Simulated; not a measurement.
# Ir: a two-dimensional strain map

The task, for Ir: map the energy over biaxial and axial strain.

Program: an electronic-structure code. Level of theory: DFT r2SCAN, scalar-relativistic, plane waves, PAW. These are calculated values, not measurements.

## (1) The structure to begin with

It takes space group Fm-3m (No. 225, cubic). Conventional cell: a = 3.839 Å, b = 3.839 Å, c = 3.839 Å, α = 90.00°, β = 90.00°, γ = 90.00°. Ir (site symmetry m-3m) has 12 Ir at 2.71 Å in its first shell of neighbours.

Structure file:

```
CELL_PARAMETERS angstrom
0.00000 1.91970 1.91970
1.91970 0.00000 1.91970
1.91970 1.91970 0.00000
ATOMIC_POSITIONS crystal
Ir 0.00000 0.00000 0.00000
```

No relaxation comes first: the listed cell is the starting point.

## (2) Zero of energy

Reference values: F = -11948.7249 eV; pressure 1.58 GPa; largest force 0.000 eV/Å; gap on the mesh none (metal). It was computed beforehand with the settings of the runs below.

## (3) The scan: a two-dimensional strain map

The cell is strained by p along both x and y and by q along z, with fractional coordinates fixed.

## (4) p = -0.050, q = -0.050

File input.yaml:

```yaml
crystal:
  lattice:
    - [0.0, 1.823715, 1.823715]
    - [1.823715, 0.0, 1.823715]
    - [1.823715, 1.823715, 0.0]
  atoms:
    - { symbol: Ir, position: [0.0, 0.0, 0.0] }
basis:
  ecutwfc: 500
kpoints:
  mp_grid: { grid: [22, 22, 22] }
hamiltonian:
  xc: r2scan
scf:
  occupations: { method: gaussian, width: 0.15 }
output:
  forces: true
  stress: true
  eigenvalues: true
```

On the command line:

```sh
$ dft run input.yaml --threads 1 --pin off --max-ram 2560MiB --backend cpu --events-out ev --progress --plain --runs-dir out
```

Log, shortened:

```text
Warning: RAYON_NUM_THREADS=1 ignored (pool sized by the plan → 1); use --threads N
[...]
Pseudopotentials: kind: paw
Pseudopotential: Ir, paw, valence charge 17, recommended cutoff 500 eV (meta_gga), Ir.paw
Functional definition: r2SCAN
[...]
Crystal: 1 atoms, lattice volume = 12.131 Å³
Basis set: ecut = 500 eV, 331 PW (Γ), exchange–correlation on 80×80×80 points (64 copies of the dense FFT grid, shifted against one another)
Bands: 13, of which v1, the nominal top of the filled ones, is band 9 counted from 1 (8 counted from 0)
Symmetry: 48 space group operations
Space group: Fm-3m (ITA 225), of the structure as read, at distance tolerance 2.3e-5 Å
k-points: 328 of 10648
[...]
SCF converged after 6 iterations
Free energy (F): -11948.235522 eV
[...]
E sigma→0 (E₀):  -11948.230820 eV
Entropy (-TS):   -0.009404 eV (-9.404 meV/atom)
Fermi energy:    30.923943 eV
[...]
--- Forces (eV/Å), atoms counted from 1 ---
  atom   1  Ir     0.00000000     0.00000000     0.00000000
[...]
--- Stress (GPa, compression-positive) ---
       88.315395      -0.000000       0.000000
        0.000000      88.315395      -0.000000
        0.000000       0.000000      88.315395
  P = ⅓ Tr σ = 88.3154 GPa (883.154 kbar)
--- Band table (eV; the first three rows and the last of 328) ---
  k-point 0: bands = ["-64.5301", "-20.1400", "-20.1400", "-20.1400", "17.7142", "25.8924", "25.8924", "25.8924", "29.3664", "29.3664", "44.5867", "51.3023", "51.3023"]
[...]
```

Run time: 12 s. Hardware: 1 thread of Intel Xeon at 2.50GHz (Skylake/Cascade Lake), shared host; peak memory 0.4 GiB.

## (5) p = -0.050, q = 0.000

Changes to input.yaml since step 4:

```diff
@@ -2,4 +2,4 @@
   lattice:
-    - [0.0, 1.823715, 1.823715]
-    - [1.823715, 0.0, 1.823715]
+    - [0.0, 1.823715, 1.9197]
+    - [1.823715, 0.0, 1.9197]
     - [1.823715, 1.823715, 0.0]
```

On the command line:

```sh
$ dft run input.yaml --threads 1 --pin off --max-ram 2560MiB --backend cpu --events-out ev --progress --plain --runs-dir out
```

Log, shortened:

```text
[...]
SCF converged after 6 iterations
Free energy (F): -11948.476998 eV
[...]
E sigma→0 (E₀):  -11948.472105 eV
Entropy (-TS):   -0.009786 eV (-9.786 meV/atom)
Fermi energy:    29.034965 eV
[...]
--- Forces (eV/Å), atoms counted from 1 ---
  atom   1  Ir     0.00000000     0.00000000    -0.00000000
[...]
--- Stress (GPa, compression-positive) ---
       62.241476       0.000000       0.000000
        0.000000      62.241476       0.000000
        0.000000       0.000000      35.485676
  P = ⅓ Tr σ = 53.3229 GPa (533.229 kbar)
--- Band table (eV; the first three rows and the last of 834) ---
  k-point 0: bands = ["-66.2070", "-21.9414", "-21.8840", "-21.8840", "16.4239", "23.8636", "24.6880", "24.6880", "27.0181", "28.1265", "42.9962", "48.1236", "49.9994"]
[...]
```

It took 32 s on 1 thread of Intel Xeon at 2.50GHz (Skylake/Cascade Lake), shared host; peak memory 0.49 GiB.

## (6) p = -0.050, q = 0.050

Changes to input.yaml since step 5:

```diff
@@ -2,4 +2,4 @@
   lattice:
-    - [0.0, 1.823715, 1.9197]
-    - [1.823715, 0.0, 1.9197]
+    - [0.0, 1.823715, 2.015685]
+    - [1.823715, 0.0, 2.015685]
     - [1.823715, 1.823715, 0.0]
```

On the command line:

```sh
$ dft run input.yaml --threads 1 --pin off --max-ram 2560MiB --backend cpu --events-out ev --progress --plain --runs-dir out
```

Log, shortened:

```text
Warning: RAYON_NUM_THREADS=1 ignored (pool sized by the plan → 1); use --threads N
[...]
[... 3 set-up lines as earlier in the session ...]
[...]
Crystal: 1 atoms, lattice volume = 13.408 Å³
Basis set: ecut = 500 eV, 339 PW (Γ), exchange–correlation on 80×80×80 points (64 copies of the dense FFT grid, shifted against one another)
[...]
--- Forces (eV/Å), atoms counted from 1 ---
  atom   1  Ir    -0.00000000     0.00000000     0.00000000
[...]
--- Stress (GPa, compression-positive) ---
       43.297747       0.000000       0.000000
        0.000000      43.297747      -0.000000
        0.000000       0.000000      -2.458293
  P = ⅓ Tr σ = 28.0457 GPa (280.457 kbar)
--- Band table (eV; the first three rows and the last of 834) ---
  k-point 0: bands = ["-67.7282", "-23.5643", "-23.4554", "-23.4554", "15.2741", "22.0547", "23.6183", "23.6183", "24.8863", "26.9422", "41.6258", "45.4392", "48.7329"]
[...]
```

Run time: 33 s. Hardware: 1 thread of Intel Xeon at 2.50GHz (Skylake/Cascade Lake), shared host; peak memory 0.5 GiB.

## (7) At p = 0.000, q = -0.050

Changes to input.yaml since step 6:

```diff
@@ -2,5 +2,5 @@
   lattice:
-    - [0.0, 1.823715, 2.015685]
-    - [1.823715, 0.0, 2.015685]
-    - [1.823715, 1.823715, 0.0]
+    - [0.0, 1.9197, 1.823715]
+    - [1.9197, 0.0, 1.823715]
+    - [1.9197, 1.9197, 0.0]
   atoms:
@@ -19 +19,5 @@
   eigenvalues: true
+  write_density: true
+  write_potential: true
+  elf: true
+  volumetric_format: npy
```

On the command line:

```sh
$ dft run input.yaml --threads 1 --pin off --max-ram 2560MiB --backend cpu --events-out ev --progress --plain --runs-dir out
```

Log, shortened:

```text
[...]
SCF converged after 6 iterations
Free energy (F): -11948.639361 eV
[...]
E sigma→0 (E₀):  -11948.634015 eV
Entropy (-TS):   -0.010692 eV (-10.692 meV/atom)
Fermi energy:    27.245089 eV
[...]
--- Forces (eV/Å), atoms counted from 1 ---
  atom   1  Ir     0.00000000     0.00000000     0.00000000
[...]
--- Stress (GPa, compression-positive) ---
       17.397393       0.000000       0.000000
        0.000000      17.397393       0.000000
        0.000000       0.000000      39.148393
  P = ⅓ Tr σ = 24.6477 GPa (246.477 kbar)
--- Band table (eV; the first three rows and the last of 834) ---
  k-point 0: bands = ["-67.8197", "-23.6048", "-23.6048", "-23.5560", "15.2091", "22.7342", "22.7342", "23.4500", "25.4061", "26.3486", "41.4113", "46.8543", "46.8543"]
[...]
```

Wall time 51 s (1 thread of Intel Xeon at 2.50GHz (Skylake/Cascade Lake), shared host); peak memory 0.48 GiB.

The maps below are laid out on this run's own conventional cell (a, b, c = 2.715, 2.715, 3.647 Å).

Density in a lattice plane of the grid's cell (edges 2.71 and 3.65 Å, at 0.000 of the third edge), which holds Ir.

Ten even steps from '0' (0.19 e/Å³) to '9' (8.95 e/Å³):
```
998742100000124789
987531000000013578
654311000000011345
322100000000000122
110000000000000001
000000000000000000
000000000000000000
000000000000000000
000000000000000000
000000000000000000
000000000000000000
000000000000000000
000000000000000000
000000000000000000
110000000000000001
322100000000000122
654311000000011345
987531000000013578
998742100000124789
999752100000125799
```
Columns run along the first of these edges and rows up along the second, over one cell in 18 and 20 even steps from the bottom left corner. Atoms in the plane (fractional): Ir at (0.00, 0.00).

ELF in the same plane.

Values, 12 rows by 8 columns:
```
0.57 0.65 0.50 0.28 0.34 0.28 0.50 0.65
0.68 0.58 0.34 0.26 0.33 0.26 0.34 0.58
0.43 0.34 0.27 0.31 0.33 0.31 0.27 0.34
0.25 0.26 0.30 0.33 0.33 0.33 0.30 0.26
0.18 0.21 0.27 0.32 0.34 0.32 0.27 0.21
0.14 0.17 0.26 0.33 0.36 0.33 0.26 0.17
0.18 0.21 0.27 0.32 0.34 0.32 0.27 0.21
0.25 0.26 0.30 0.33 0.33 0.33 0.30 0.26
0.43 0.34 0.27 0.31 0.33 0.31 0.27 0.34
0.68 0.58 0.34 0.26 0.33 0.26 0.34 0.58
0.57 0.65 0.50 0.28 0.34 0.28 0.50 0.65
0.26 0.59 0.58 0.32 0.36 0.32 0.58 0.59
```
Columns run along the first of these edges and rows up along the second, over one cell in 8 and 12 even steps from the bottom left corner. Atoms in the plane (fractional): Ir at (0.00, 0.00).

Both are smooth fields of the valence electrons: close to the nuclei they are not physical.

## (8) Point p = 0.000, q = 0.050

File input.yaml:

```yaml
crystal:
  lattice:
    - [0.0, 1.9197, 2.015685]
    - [1.9197, 0.0, 2.015685]
    - [1.9197, 1.9197, 0.0]
  atoms:
    - { symbol: Ir, position: [0.0, 0.0, 0.0] }
basis:
  ecutwfc: 500
kpoints:
  mp_grid: { grid: [22, 22, 22] }
hamiltonian:
  xc: r2scan
scf:
  occupations: { method: gaussian, width: 0.15 }
output:
  forces: true
  stress: true
  eigenvalues: true
```

On the command line:

```sh
$ dft run input.yaml --threads 1 --pin off --max-ram 2560MiB --backend cpu --events-out ev --progress --plain --runs-dir out
```

Log, shortened:

```text
[...]
SCF converged after 6 iterations
Free energy (F): -11948.668689 eV
[...]
E sigma→0 (E₀):  -11948.662574 eV
Entropy (-TS):   -0.012230 eV (-12.230 meV/atom)
Fermi energy:    24.000997 eV
[...]
--- Forces (eV/Å), atoms counted from 1 ---
  atom   1  Ir    -0.00000000    -0.00000000     0.00000000
[...]
--- Stress (GPa, compression-positive) ---
       -8.985830       0.000000      -0.000000
        0.000000      -8.985830      -0.000000
       -0.000000      -0.000000     -25.525704
  P = ⅓ Tr σ = -14.4991 GPa (-144.991 kbar)
--- Band table (eV; the first three rows and the last of 834) ---
  k-point 0: bands = ["-70.7562", "-26.6651", "-26.6201", "-26.6201", "13.0486", "19.9028", "20.5509", "20.5509", "22.3918", "23.2258", "38.4715", "43.0105", "44.4377"]
[...]
```

It took 39 s on 1 thread of Intel Xeon at 2.50GHz (Skylake/Cascade Lake), shared host; peak memory 0.53 GiB.

## (9) At p = 0.050, q = -0.050

Changes to input.yaml since step 8:

```diff
@@ -2,5 +2,5 @@
   lattice:
-    - [0.0, 1.9197, 2.015685]
-    - [1.9197, 0.0, 2.015685]
-    - [1.9197, 1.9197, 0.0]
+    - [0.0, 2.015685, 1.823715]
+    - [2.015685, 0.0, 1.823715]
+    - [2.015685, 2.015685, 0.0]
   atoms:
```

On the command line:

```sh
$ dft run input.yaml --threads 1 --pin off --max-ram 2560MiB --backend cpu --events-out ev --progress --plain --runs-dir out
```

Log, shortened:

```text
[...]
SCF converged after 6 iterations
Free energy (F): -11948.598164 eV
[...]
E sigma→0 (E₀):  -11948.591859 eV
Entropy (-TS):   -0.012609 eV (-12.609 meV/atom)
Fermi energy:    24.062845 eV
[...]
--- Forces (eV/Å), atoms counted from 1 ---
  atom   1  Ir    -0.00000000     0.00000000    -0.00000000
[...]
--- Stress (GPa, compression-positive) ---
      -22.595927       0.000000       0.000000
        0.000000     -22.595927       0.000000
        0.000000       0.000000       8.063692
  P = ⅓ Tr σ = -12.3761 GPa (-123.761 kbar)
--- Band table (eV; the first three rows and the last of 834) ---
  k-point 0: bands = ["-70.6660", "-26.5734", "-26.5734", "-26.4859", "13.1036", "20.0658", "20.0658", "21.2414", "22.0692", "23.5708", "38.6866", "43.0349", "43.0349"]
[...]
```

Run time: 39 s. Hardware: 1 thread of Intel Xeon at 2.50GHz (Skylake/Cascade Lake), shared host; peak memory 0.52 GiB.

## (10) p = 0.050, q = 0.000

Changes to input.yaml since step 9:

```diff
@@ -2,4 +2,4 @@
   lattice:
-    - [0.0, 2.015685, 1.823715]
-    - [2.015685, 0.0, 1.823715]
+    - [0.0, 2.015685, 1.9197]
+    - [2.015685, 0.0, 1.9197]
     - [2.015685, 2.015685, 0.0]
```

On the command line:

```sh
$ dft run input.yaml --threads 1 --pin off --max-ram 2560MiB --backend cpu --events-out ev --progress --plain --runs-dir out
```

Log, shortened:

```text
[...]
SCF converged after 6 iterations
Free energy (F): -11948.570739 eV
[...]
E sigma→0 (E₀):  -11948.564059 eV
Entropy (-TS):   -0.013362 eV (-13.362 meV/atom)
Fermi energy:    22.527862 eV
[...]
--- Forces (eV/Å), atoms counted from 1 ---
  atom   1  Ir    -0.00000000     0.00000000    -0.00000000
[...]
--- Stress (GPa, compression-positive) ---
      -31.905919       0.000000       0.000000
        0.000000     -31.905919       0.000000
        0.000000       0.000000     -18.138236
  P = ⅓ Tr σ = -27.3167 GPa (-273.167 kbar)
--- Band table (eV; the first three rows and the last of 834) ---
  k-point 0: bands = ["-72.0909", "-28.0261", "-28.0261", "-27.9844", "12.0859", "18.9445", "18.9445", "19.5071", "21.0514", "21.7682", "37.1163", "41.8652", "41.8652"]
[...]
```

Wall time 37 s (1 thread of Intel Xeon at 2.50GHz (Skylake/Cascade Lake), shared host); peak memory 0.55 GiB.

## (11) At p = 0.050, q = 0.050

Changes to input.yaml since step 10:

```diff
@@ -2,4 +2,4 @@
   lattice:
-    - [0.0, 2.015685, 1.9197]
-    - [2.015685, 0.0, 1.9197]
+    - [0.0, 2.015685, 2.015685]
+    - [2.015685, 0.0, 2.015685]
     - [2.015685, 2.015685, 0.0]
```

On the command line:

```sh
$ dft run input.yaml --threads 1 --pin off --max-ram 2560MiB --backend cpu --events-out ev --progress --plain --runs-dir out
```

Log, shortened:

```text
[...]
SCF converged after 6 iterations
Free energy (F): -11948.433245 eV
[...]
E sigma→0 (E₀):  -11948.425943 eV
Entropy (-TS):   -0.014603 eV (-14.603 meV/atom)
Fermi energy:    21.132395 eV
[...]
--- Forces (eV/Å), atoms counted from 1 ---
  atom   1  Ir    -0.00000000     0.00000000     0.00000000
[...]
--- Stress (GPa, compression-positive) ---
      -37.198907       0.000000      -0.000000
        0.000000     -37.198907       0.000000
       -0.000000      -0.000000     -37.198907
  P = ⅓ Tr σ = -37.1989 GPa (-371.989 kbar)
--- Band table (eV; the first three rows and the last of 328) ---
  k-point 0: bands = ["-73.3657", "-29.3234", "-29.3234", "-29.3234", "11.1773", "17.9659", "17.9659", "17.9659", "20.0936", "20.0936", "35.7656", "40.7382", "40.7382"]
[...]
```

Wall time 20 s (1 thread of Intel Xeon at 2.50GHz (Skylake/Cascade Lake), shared host); peak memory 0.44 GiB.

## (12) p = -0.050, q = -0.025

Changes to input.yaml since step 11:

```diff
@@ -2,5 +2,5 @@
   lattice:
-    - [0.0, 2.015685, 2.015685]
-    - [2.015685, 0.0, 2.015685]
-    - [2.015685, 2.015685, 0.0]
+    - [0.0, 1.823715, 1.8717075]
+    - [1.823715, 0.0, 1.8717075]
+    - [1.823715, 1.823715, 0.0]
   atoms:
```

On the command line:

```sh
$ dft run input.yaml --threads 1 --pin off --max-ram 2560MiB --backend cpu --events-out ev --progress --plain --runs-dir out
```

Log, shortened:

```text
Warning: RAYON_NUM_THREADS=1 ignored (pool sized by the plan → 1); use --threads N
[...]
[... 3 set-up lines as earlier in the session ...]
[...]
Crystal: 1 atoms, lattice volume = 12.450 Å³
Basis set: ecut = 500 eV, 331 PW (Γ), exchange–correlation on 80×80×80 points (64 copies of the dense FFT grid, shifted against one another)
[...]
--- Forces (eV/Å), atoms counted from 1 ---
  atom   1  Ir     0.00000000    -0.00000000     0.00000000
[...]
--- Stress (GPa, compression-positive) ---
       74.170194       0.000000      -0.000000
        0.000000      74.170194      -0.000000
       -0.000000      -0.000000      59.935739
  P = ⅓ Tr σ = 69.4254 GPa (694.254 kbar)
--- Band table (eV; the first three rows and the last of 834) ---
  k-point 0: bands = ["-65.3895", "-21.0644", "-21.0356", "-21.0356", "17.0500", "24.8479", "25.2710", "25.2710", "28.1658", "28.7391", "43.7612", "49.6419", "50.6451"]
[...]
```

Run time: 35 s. Hardware: 1 thread of Intel Xeon at 2.50GHz (Skylake/Cascade Lake), shared host; peak memory 0.49 GiB.

## (13) p = -0.050, q = 0.025

Changes to input.yaml since step 12:

```diff
@@ -2,4 +2,4 @@
   lattice:
-    - [0.0, 1.823715, 1.8717075]
-    - [1.823715, 0.0, 1.8717075]
+    - [0.0, 1.823715, 1.9676925]
+    - [1.823715, 0.0, 1.9676925]
     - [1.823715, 1.823715, 0.0]
```

On the command line:

```sh
$ dft run input.yaml --threads 1 --pin off --max-ram 2560MiB --backend cpu --events-out ev --progress --plain --runs-dir out
```

Log, shortened:

```text
[...]
SCF converged after 6 iterations
Free energy (F): -11948.526495 eV
[...]
E sigma→0 (E₀):  -11948.521619 eV
Entropy (-TS):   -0.009752 eV (-9.752 meV/atom)
Fermi energy:    28.154329 eV
[...]
--- Forces (eV/Å), atoms counted from 1 ---
  atom   1  Ir     0.00000000     0.00000000    -0.00000000
[...]
--- Stress (GPa, compression-positive) ---
       52.050880       0.000000       0.000000
        0.000000      52.050880       0.000000
        0.000000       0.000000      14.810976
  P = ⅓ Tr σ = 39.6376 GPa (396.376 kbar)
--- Band table (eV; the first three rows and the last of 834) ---
  k-point 0: bands = ["-66.9863", "-22.7743", "-22.6899", "-22.6899", "15.8327", "22.9339", "24.1382", "24.1382", "25.9246", "27.5273", "42.2860", "46.7281", "49.3627"]
[...]
```

It took 33 s on 1 thread of Intel Xeon at 2.50GHz (Skylake/Cascade Lake), shared host; peak memory 0.49 GiB.

## (14) At p = -0.025, q = -0.050

Changes to input.yaml since step 13:

```diff
@@ -2,5 +2,5 @@
   lattice:
-    - [0.0, 1.823715, 1.9676925]
-    - [1.823715, 0.0, 1.9676925]
-    - [1.823715, 1.823715, 0.0]
+    - [0.0, 1.8717075, 1.823715]
+    - [1.8717075, 0.0, 1.823715]
+    - [1.8717075, 1.8717075, 0.0]
   atoms:
```

On the command line:

```sh
$ dft run input.yaml --threads 1 --pin off --max-ram 2560MiB --backend cpu --events-out ev --progress --plain --runs-dir out
```

Log, shortened:

```text
Warning: RAYON_NUM_THREADS=1 ignored (pool sized by the plan → 1); use --threads N
[...]
[... 3 set-up lines as earlier in the session ...]
[...]
Crystal: 1 atoms, lattice volume = 12.778 Å³
Basis set: ecut = 500 eV, 331 PW (Γ), exchange–correlation on 80×80×80 points (64 copies of the dense FFT grid, shifted against one another)
[...]
--- Forces (eV/Å), atoms counted from 1 ---
  atom   1  Ir     0.00000000     0.00000000     0.00000000
[...]
--- Stress (GPa, compression-positive) ---
       48.082649       0.000000       0.000000
        0.000000      48.082649      -0.000000
        0.000000      -0.000000      60.827427
  P = ⅓ Tr σ = 52.3309 GPa (523.309 kbar)
--- Band table (eV; the first three rows and the last of 834) ---
  k-point 0: bands = ["-66.2340", "-21.9401", "-21.9401", "-21.9140", "16.4057", "24.2454", "24.2454", "24.6399", "27.3003", "27.8282", "42.9369", "48.9919", "48.9919"]
[...]
```

Run time: 33 s. Hardware: 1 thread of Intel Xeon at 2.50GHz (Skylake/Cascade Lake), shared host; peak memory 0.49 GiB.

## (15) At p = -0.025, q = 0.000

Changes to input.yaml since step 14:

```diff
@@ -2,4 +2,4 @@
   lattice:
-    - [0.0, 1.8717075, 1.823715]
-    - [1.8717075, 0.0, 1.823715]
+    - [0.0, 1.8717075, 1.9197]
+    - [1.8717075, 0.0, 1.9197]
     - [1.8717075, 1.8717075, 0.0]
```

On the command line:

```sh
$ dft run input.yaml --threads 1 --pin off --max-ram 2560MiB --backend cpu --events-out ev --progress --plain --runs-dir out
```

Log, shortened:

```text
[...]
SCF converged after 6 iterations
Free energy (F): -11948.664249 eV
[...]
E sigma→0 (E₀):  -11948.658779 eV
Entropy (-TS):   -0.010939 eV (-10.939 meV/atom)
Fermi energy:    27.229622 eV
[...]
--- Forces (eV/Å), atoms counted from 1 ---
  atom   1  Ir    -0.00000000     0.00000000     0.00000000
[...]
--- Stress (GPa, compression-positive) ---
       27.626647       0.000000       0.000000
        0.000000      27.626647       0.000000
        0.000000       0.000000      16.364852
  P = ⅓ Tr σ = 23.8727 GPa (238.727 kbar)
--- Band table (eV; the first three rows and the last of 834) ---
  k-point 0: bands = ["-67.8442", "-23.6309", "-23.6053", "-23.6053", "15.1929", "22.6876", "23.0628", "23.0628", "25.6262", "26.1229", "41.3519", "46.8504", "47.7283"]
[...]
```

Wall time 31 s (1 thread of Intel Xeon at 2.50GHz (Skylake/Cascade Lake), shared host); peak memory 0.5 GiB.

## (16) p = -0.025, q = 0.050

Changes to input.yaml since step 15:

```diff
@@ -2,4 +2,4 @@
   lattice:
-    - [0.0, 1.8717075, 1.9197]
-    - [1.8717075, 0.0, 1.9197]
+    - [0.0, 1.8717075, 2.015685]
+    - [1.8717075, 0.0, 2.015685]
     - [1.8717075, 1.8717075, 0.0]
```

On the command line:

```sh
$ dft run input.yaml --threads 1 --pin off --max-ram 2560MiB --backend cpu --events-out ev --progress --plain --runs-dir out
```

Log, shortened:

```text
[...]
SCF converged after 6 iterations
Free energy (F): -11948.661321 eV
[...]
E sigma→0 (E₀):  -11948.655850 eV
Entropy (-TS):   -0.010941 eV (-10.941 meV/atom)
Fermi energy:    25.597733 eV
[...]
--- Forces (eV/Å), atoms counted from 1 ---
  atom   1  Ir     0.00000000     0.00000000    -0.00000000
[...]
--- Stress (GPa, compression-positive) ---
       13.399521       0.000000       0.000000
        0.000000      13.399521       0.000000
        0.000000       0.000000     -15.845731
  P = ⅓ Tr σ = 3.6511 GPa (36.511 kbar)
--- Band table (eV; the first three rows and the last of 834) ---
  k-point 0: bands = ["-69.2983", "-25.1748", "-25.1008", "-25.1008", "14.1117", "20.9501", "22.0178", "22.0178", "23.6141", "25.0034", "39.9867", "44.1990", "46.5040"]
[...]
```

It took 35 s on 1 thread of Intel Xeon at 2.50GHz (Skylake/Cascade Lake), shared host; peak memory 0.52 GiB.

[end of part 1 of 2]
